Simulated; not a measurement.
**MnAl2O4: a series of runs**


### 1 The starting structure

It takes space group Fd-3m (No. 227, cubic). The conventional cell has a = 8.187 Å, b = 8.187 Å, c = 8.187 Å, α = 90.00°, β = 90.00°, γ = 90.00°. Mn (site symmetry -43m) is surrounded by 4 O at 2.00 Å. Al (site symmetry -3m) has 6 O at 1.92 Å as nearest neighbours. O (site symmetry 3m) has 3 Al at 1.92 Å and 1 Mn at 2.00 Å as nearest neighbours.

Structure file:

```cif
data_structure
_symmetry_space_group_name_H-M 'P 1'
_symmetry_Int_Tables_number 1
_cell_length_a 5.7888
_cell_length_b 5.7888
_cell_length_c 5.7888
_cell_angle_alpha 60.000
_cell_angle_beta 60.000
_cell_angle_gamma 60.000
_cell_volume 137.17
loop_
_atom_site_label
_atom_site_type_symbol
_atom_site_fract_x
_atom_site_fract_y
_atom_site_fract_z
_atom_site_occupancy
Mn1 Mn 0.25000 0.25000 0.25000 1
Mn2 Mn 0.00000 0.00000 0.00000 1
Al1 Al 0.62500 0.62500 0.12500 1
Al2 Al 0.12500 0.62500 0.62500 1
Al3 Al 0.62500 0.62500 0.62500 1
Al4 Al 0.62500 0.12500 0.62500 1
O1 O 0.39138 0.39138 0.39138 1
O2 O 0.85862 0.42414 0.85862 1
O3 O 0.82586 0.39138 0.39138 1
O4 O 0.39138 0.39138 0.82586 1
O5 O 0.85862 0.85862 0.85862 1
O6 O 0.39138 0.82586 0.39138 1
O7 O 0.85862 0.85862 0.42414 1
O8 O 0.42414 0.85862 0.85862 1
```

### 2 A run

Contents of input.yaml:

```yaml
crystal:
  lattice:
    - [0.0, 4.0933241557, 4.0933241557]
    - [4.0933241557, 0.0, 4.0933241557]
    - [4.0933241557, 4.0933241557, 0.0]
  atoms:
    - { symbol: Mn, position: [0.25, 0.25, 0.25], spin: 5.0 }
    - { symbol: Mn, position: [0.0, 0.0, 0.0], spin: 5.0 }
    - { symbol: Al, position: [0.625, 0.625, 0.125] }
    - { symbol: Al, position: [0.125, 0.625, 0.625] }
    - { symbol: Al, position: [0.625, 0.625, 0.625] }
    - { symbol: Al, position: [0.625, 0.125, 0.625] }
    - { symbol: O, position: [0.39138102, 0.39138102, 0.39138102] }
    - { symbol: O, position: [0.85861898, 0.42414306, 0.85861898] }
    - { symbol: O, position: [0.82585694, 0.39138102, 0.39138102] }
    - { symbol: O, position: [0.39138102, 0.39138102, 0.82585694] }
    - { symbol: O, position: [0.85861898, 0.85861898, 0.85861898] }
    - { symbol: O, position: [0.39138102, 0.82585694, 0.39138102] }
    - { symbol: O, position: [0.85861898, 0.85861898, 0.42414306] }
    - { symbol: O, position: [0.42414306, 0.85861898, 0.85861898] }
magnetization:
  spin_polarized: true
kpoints:
  mp_grid: { grid: [5, 5, 5] }
scf:
  occupations: { method: fermi_dirac, width: 0.02 }
hamiltonian:
  xc: pbe
  pseudopotentials: { kind: paw }
output:
  forces: true
  stress: true
  populations: true
  efg:
    quadrupole_moments_barn: { Mn: 0.33, Al: 0.1466, O: -0.02558 }
    contact_densities: true
  write_density: true
  write_potential: true
  elf: true
  volumetric_format: npy
```

On the command line:

```console
> dft run input.yaml --threads 1 --pin off --max-ram 3072MiB --backend cpu --events-out ev --progress --plain --runs-dir out
```

Q: Estimate wall time and peak memory on 1 thread of Arm Neoverse V1, shared host.

About 23 s, with a peak of 0.57 GiB.
